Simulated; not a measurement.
# C₄H₁₀Cl₃NSi: a spread of methods and bases, part 2 of 2

Gaussian basis; the settings change from run to run.

## 7. wB97M-V/def2-mTZVP

This run has charge -1, multiplicity 2, high accuracy.

Contents of in.yaml:

```yaml
crystal:
  periodic: [false, false, false]
  atoms:
    - {symbol: C, position_ang: [-0.362245, -1.352477, 0.594855]}
    - {symbol: C, position_ang: [-0.145775, 0.149586, 0.475925]}
    - {symbol: C, position_ang: [1.136683, 0.550264, 1.202230]}
    - {symbol: C, position_ang: [-1.337190, 0.885808, 1.077265]}
    - {symbol: N, position_ang: [-0.054532, 0.530489, -0.939786]}
    - {symbol: Si, position_ang: [0.480407, -0.316392, -2.289039]}
    - {symbol: Cl, position_ang: [2.308978, -1.203022, -2.052909]}
    - {symbol: Cl, position_ang: [-0.774498, -1.808476, -2.887511]}
    - {symbol: Cl, position_ang: [0.610473, 1.049856, -3.795410]}
    - {symbol: H, position_ang: [0.469468, -1.914905, 0.162436]}
    - {symbol: H, position_ang: [-0.431671, -1.630375, 1.648162]}
    - {symbol: H, position_ang: [-1.283515, -1.658040, 0.096403]}
    - {symbol: H, position_ang: [1.998097, 0.033761, 0.774596]}
    - {symbol: H, position_ang: [1.308061, 1.626451, 1.115136]}
    - {symbol: H, position_ang: [1.076192, 0.302048, 2.264933]}
    - {symbol: H, position_ang: [-2.259508, 0.607838, 0.563432]}
    - {symbol: H, position_ang: [-1.442155, 0.646843, 2.137845]}
    - {symbol: H, position_ang: [-1.208638, 1.969027, 0.991337]}
    - {symbol: H, position_ang: [-0.130131, 1.527217, -1.083597]}
basis:
  gaussian: {orbitals: def2-mTZVP}
total_charge: -1
magnetization: {spin_polarized: true, initial_magnetization: 1}
hamiltonian: {xc: {name: wB97M-V}}
accuracy: high
output: {forces: true}
```

Started as:

```console
$ dft run in.yaml --threads 4 --pin off --events-out ev --progress --plain --max-ram 66560MiB --backend cpu
```

Output:

```text
Functional definition: wB97M-V
  name "wB97M-V"
  cite "Mardirossian & Head-Gordon, J. Chem. Phys. 144, 214110 (2016) doi:10.1063/1.4952647"
  cite "Becke, J. Chem. Phys. 107, 8554 (1997) doi:10.1063/1.475007"
  cite "Vydrov & Van Voorhis, J. Chem. Phys. 133, 244103 (2010) doi:10.1063/1.3521275"
  # Of w^i u^j: cxij and so on, Table III.
  parameter omega = 0.3/bohr
  parameter cx = 0.15
  parameter cx01 = 1.007
  parameter cx10 = 0.259
  parameter css00 = 0.443
  parameter css04 = -1.437
  parameter css10 = -4.535
  parameter css20 = -3.390
  parameter css43 = 4.278
  parameter cos00 = 1.000
  parameter cos10 = 1.358
  parameter cos20 = 2.924
  parameter cos21 = -8.812
  parameter cos60 = -1.390
  parameter cos61 = 9.142
  parameter b = 6.0
  parameter c = 0.01
  gx(w, u) = 1 - cx + cx01*u + cx10*w
  gss(w, u) = css00 + css04*u^4 + css10*w + css20*w^2 + css43*w^4*u^3
  gos(w, u) = cos00 + cos10*w + (cos20 + cos21*u)*w^2 + (cos60 + cos61*u)*w^6
  exchange = spin_sum(e_x_unif_sr(omega)*gx(b97_w, b97_u_x)) + cx*exact_x_sr(omega) + exact_x_lr(omega)
  correlation = spin_sum(e_c_pw_mod_same_spin*gss(b97_w, b97_u_same))
      + integral(e_c_pw_mod_opposite_spin*gos(b97_w_opposite, b97_u_opposite)) + vv10(b, c)
4436 factors; integrals over basis functions are off by at most 4.9e-8 eV
697 factors; integrals over basis functions are off by at most 2.2e-9 eV
mean field evaluation 1: about -51239.4864 eV, gradient 4.1e1 eV
mean field evaluation 2: about -51241.1052 eV, gradient 3.8e1 eV
mean field evaluation 4: about -51247.3098 eV, gradient 2.0e0 eV
mean field evaluation 8: about -51247.6332 eV, gradient 4.3e-1 eV
mean field evaluation 16: about -51247.6620 eV, gradient 1.1e-1 eV
mean field evaluation 32: about -51247.6650 eV, gradient 1.6e-3 eV
mean field evaluation 64: about -51247.6650 eV, gradient 9.5e-8 eV
mean field -51247.66504865 eV, -1883.3169536227 hartree, gradient 9.5e-8 eV, S^2 0.751412; 6 other end points of the search recorded, 0 dependent functions left out
the calculation of the forces begins
reference -51247.66505425 eV, -1883.3169538287 hartree; 54, 53 occupied and 159, 160 virtual orbitals, 4436 factors
Total energy: -51247.66505425 eV, -1883.3169538287 hartree
Atom 0 at    -0.362245    -1.352477     0.594855 Å, force     0.007171    -0.128227    -0.026916 eV/Å
Atom 1 at    -0.145775     0.149586     0.475925 Å, force     0.056082     0.081827    -0.341512 eV/Å
Atom 2 at     1.136683     0.550264     1.202230 Å, force     0.112078     0.000280     0.090513 eV/Å
Atom 3 at    -1.337190     0.885808     1.077265 Å, force    -0.109942     0.036993     0.107236 eV/Å
Atom 4 at    -0.054532     0.530489    -0.939786 Å, force    -0.210844    -0.131823     0.136688 eV/Å
Atom 5 at     0.480407    -0.316392    -2.289039 Å, force    -0.384813     0.305254     1.479541 eV/Å
Atom 6 at     2.308978    -1.203022    -2.052909 Å, force     2.866670    -1.002894     0.147960 eV/Å
Atom 7 at    -0.774498    -1.808476    -2.887511 Å, force    -2.000153    -1.919746    -1.158473 eV/Å
Atom 8 at     0.610473     1.049856    -3.795410 Å, force    -0.029405     1.204820    -0.936724 eV/Å
Atom 9 at     0.469468    -1.914905     0.162436 Å, force    -0.057000     0.049944    -0.027821 eV/Å
Atom 10 at    -0.431671    -1.630375     1.648162 Å, force    -0.042888    -0.011588     0.275588 eV/Å
Atom 11 at    -1.283515    -1.658040     0.096403 Å, force     0.022892     0.005501    -0.027114 eV/Å
Atom 12 at     1.998097     0.033761     0.774596 Å, force     0.011087    -0.024199    -0.049718 eV/Å
Atom 13 at     1.308061     1.626451     1.115136 Å, force    -0.046989     0.061359    -0.105710 eV/Å
Atom 14 at     1.076192     0.302048     2.264933 Å, force    -0.032667    -0.061936     0.174811 eV/Å
Atom 15 at    -2.259508     0.607838     0.563432 Å, force    -0.002192     0.002114    -0.065167 eV/Å
Atom 16 at    -1.442155     0.646843     2.137845 Å, force    -0.003350    -0.108568     0.228071 eV/Å
Atom 17 at    -1.208638     1.969027     0.991337 Å, force     0.032995     0.029490    -0.105194 eV/Å
Atom 18 at    -0.130131     1.527217    -1.083597 Å, force    -0.188734     1.611399     0.203940 eV/Å
Dipole moment:    -0.048488    -0.073260     0.223795 e Å
```

It took 7.1 min on 4 threads of AMD EPYC 7R13, shared host; peak memory 4.2 GiB.

Largest force 3.041 eV/Å, ⟨S²⟩ 0.751.

## 8. wB97X-V/6-31G*

This run has charge -1, multiplicity 2.

Edit in.yaml of step 7 so:

```diff
@@ -23,7 +23,6 @@
 basis:
-  gaussian: {orbitals: def2-mTZVP}
+  gaussian: {orbitals: "6-31G*"}
 total_charge: -1
 magnetization: {spin_polarized: true, initial_magnetization: 1}
-hamiltonian: {xc: {name: wB97M-V}}
-accuracy: high
+hamiltonian: {xc: {name: wB97X-V}}
 output: {forces: true}
```

Launched as before.

Output (excerpt; [...] marks lines left out):

```text
Functional definition: wB97X-V
  name "wB97X-V"
  cite "Mardirossian & Head-Gordon, Phys. Chem. Chem. Phys. 16, 9904 (2014) doi:10.1039/C3CP54374A"
  cite "Becke, J. Chem. Phys. 107, 8554 (1997) doi:10.1063/1.475007"
  cite "Vydrov & Van Voorhis, J. Chem. Phys. 133, 244103 (2010) doi:10.1063/1.3521275"
[...]
      + integral(e_c_pw_opposite_spin*poly(b97_u_opposite, cos0, cos1)) + vv10(b, c)
1691 factors; integrals over basis functions are off by at most 7.2e-4 eV
449 factors; integrals over basis functions are off by at most 3.2e-6 eV
[...]
mean field -51239.62084753 eV, -1883.0213346843 hartree, gradient 1.3e-5 eV, S^2 0.752264; 6 other end points of the search recorded, 0 dependent functions left out
[...]
reference -51239.62084599 eV, -1883.0213346276 hartree; 54, 53 occupied and 117, 118 virtual orbitals, 1691 factors
Total energy: -51239.62084599 eV, -1883.0213346276 hartree
[...]
Atom 9 at     0.469468    -1.914905     0.162436 Å, force     0.064807    -0.028236    -0.120240 eV/Å
Atom 10 at    -0.431671    -1.630375     1.648162 Å, force    -0.041677    -0.043652     0.352664 eV/Å
Atom 11 at    -1.283515    -1.658040     0.096403 Å, force    -0.101601    -0.042188    -0.139638 eV/Å
Atom 12 at     1.998097     0.033761     0.774596 Å, force     0.102906    -0.086509    -0.134410 eV/Å
Atom 13 at     1.308061     1.626451     1.115136 Å, force     0.019285     0.203420    -0.047091 eV/Å
Atom 14 at     1.076192     0.302048     2.264933 Å, force    -0.000449    -0.054809     0.311344 eV/Å
Atom 15 at    -2.259508     0.607838     0.563432 Å, force    -0.129783    -0.049540    -0.118741 eV/Å
Atom 16 at    -1.442155     0.646843     2.137845 Å, force    -0.062783    -0.061400     0.312986 eV/Å
Atom 17 at    -1.208638     1.969027     0.991337 Å, force     0.027628     0.186184    -0.041963 eV/Å
Atom 18 at    -0.130131     1.527217    -1.083597 Å, force    -0.092054     0.645434     0.166147 eV/Å
Dipole moment:    -0.368271     0.536670     1.335810 e Å
```

Run time: 55 s. Hardware: 4 threads of AMD EPYC 7R13, shared host; peak memory 1.4 GiB.

Largest force 5.198 eV/Å, ⟨S²⟩ 0.752.

## 9. BLYP/pcseg-2

Set apart from the defaults: a grid of angular degree 23, D3(BJ) with three-body dispersion, high accuracy, the search for lower states set to off.

Edit in.yaml of step 8 so:

```diff
@@ -23,6 +23,5 @@
 basis:
-  gaussian: {orbitals: "6-31G*"}
-total_charge: -1
-magnetization: {spin_polarized: true, initial_magnetization: 1}
-hamiltonian: {xc: {name: wB97X-V}}
-output: {forces: true}
+  gaussian: {orbitals: pcseg-2, final_grid: {core_spheres: 8, valence_spheres: 7, degree: 23}}
+hamiltonian: {xc: {name: BLYP}, dispersion: d3bjatm}
+accuracy: high
+scf: {lower_state_search: off}
```

Started as:

```console
$ dft run in.yaml --threads 4 --pin off --events-out ev --progress --plain --max-ram 66560MiB --backend cuda --devices 0, --max-vram 37GiB
```

Output (excerpt; [...] marks lines left out):

```text
Functional definition: BLYP
  name "BLYP"
  cite "Becke, Phys. Rev. A 38, 3098 (1988) doi:10.1103/PhysRevA.38.3098"
  cite "Lee, Yang & Parr, Phys. Rev. B 37, 785 (1988) doi:10.1103/PhysRevB.37.785"
[...]
7879 factors; integrals over basis functions are off by at most 1.0e-7 eV
[...]
mean field -51253.44319931 eV, -1883.5292967432 hartree, gradient 1.6e-8 eV, S^2 0.000000; 0 other end points of the search recorded, 0 dependent functions left out
reference -51253.44327385 eV, -1883.5292994823 hartree; 53, 53 occupied and 373, 373 virtual orbitals, 7879 factors
Total energy: -51254.89274149 eV, -1883.5825664356 hartree
Checks for a lower state left out: stability, starts, cluster_reference, orbital_swaps, neighbouring_geometries, increment
```

Run time: 21 s. Hardware: 1 × H100 (card shared with other runs) with 4 threads of AMD EPYC 7R13, shared host; peak host memory 1.8 GiB.

## 10. r2SCANh/def2-SVPD

Options: D3(BJ) with three-body dispersion, high accuracy, the search for lower states set to light.

Edit in.yaml of step 9 so:

```diff
@@ -23,5 +23,5 @@
 basis:
-  gaussian: {orbitals: pcseg-2, final_grid: {core_spheres: 8, valence_spheres: 7, degree: 23}}
-hamiltonian: {xc: {name: BLYP}, dispersion: d3bjatm}
+  gaussian: {orbitals: def2-SVPD}
+hamiltonian: {xc: {name: r2SCANh}, dispersion: d3bjatm}
 accuracy: high
-scf: {lower_state_search: off}
+scf: {lower_state_search: light}
```

Launched as before.

Output (excerpt; [...] marks lines left out):

```text
Functional definition: r2SCANh
  name "r2SCANh"
  cite "Bursch, Neugebauer, Ehlert & Grimme, J. Chem. Phys. 156, 134105 (2022) doi:10.1063/5.0086040"
  cite "Furness, Kaplan, Ning, Perdew & Sun, J. Phys. Chem. Lett. 11, 8208 (2020) doi:10.1021/acs.jpclett.0c02405"
  cite "Furness, Kaplan, Ning, Perdew & Sun, J. Phys. Chem. Lett. 11, 9248 (2020) doi:10.1021/acs.jpclett.0c03077"
  parent r2scan
[...]
5628 factors; integrals over basis functions are off by at most 5.8e-9 eV
[...]
mean field -51228.01087023 eV, -1882.5946758881 hartree, gradient 3.0e-8 eV, S^2 0.000000; 0 other end points of the search recorded, 0 dependent functions left out
reference -51228.01087154 eV, -1882.5946759360 hartree; 53, 53 occupied and 232, 232 virtual orbitals, 5628 factors
Total energy: -51228.23464178 eV, -1882.6028993409 hartree
```

It took 15 s on 1 × H100 (card shared with other runs) with 4 threads of AMD EPYC 7R13, shared host; peak host memory 1.5 GiB.

## 11. All runs side by side

```tsv
level	charge	multiplicity	geometry	functions	energy (eV)	time
RPA/6-31G	0	1	shaken	117	-51157.793	7 s
r2SCANh/cc-pVTZ	0	1	scaled	426	-51248.853	11 s
B3LYP/6-31G*	0	1	shaken	171	-51250.169	4.9 s
rPW86-PBE/aug-cc-pVDZ	0	1	relaxed	313	-51304.542	16 s
rPW86-PBE/pcseg-2	0	1	shaken	426	-51308.467	19 s
wB97M-V/def2-mTZVP	-1	2	relaxed	213	-51247.665	7.1 min
wB97X-V/6-31G*	-1	2	relaxed	171	-51239.621	55 s
BLYP/pcseg-2	0	1	relaxed	426	-51254.893	21 s
r2SCANh/def2-SVPD	0	1	relaxed	285	-51228.235	15 s
```

## 12. Summary of results

The summary covers parts 1 to 2.

| quantity | value |
| --- | --- |
| runs | 9 |
| quickest | B3LYP/6-31G*, 4.9 s |
| slowest | wB97M-V/def2-mTZVP, 7.1 min |
| spread of total energies, same state and geometry | 76.3 eV |

**Reading.** Run time spans a factor of 86, from B3LYP/6-31G* to wB97M-V/def2-mTZVP. The jobs differ in tasks and options as well as level. The totals spread over 76 eV; they can't be compared across methods or bases. At the PBE0-D4/def2-TZVP geometry and in the same state, the sound runs without point charges leave forces up to 1.17 eV/Å (rPW86-PBE/aug-cc-pVDZ), against 8.8 eV/Å where the atoms were moved.
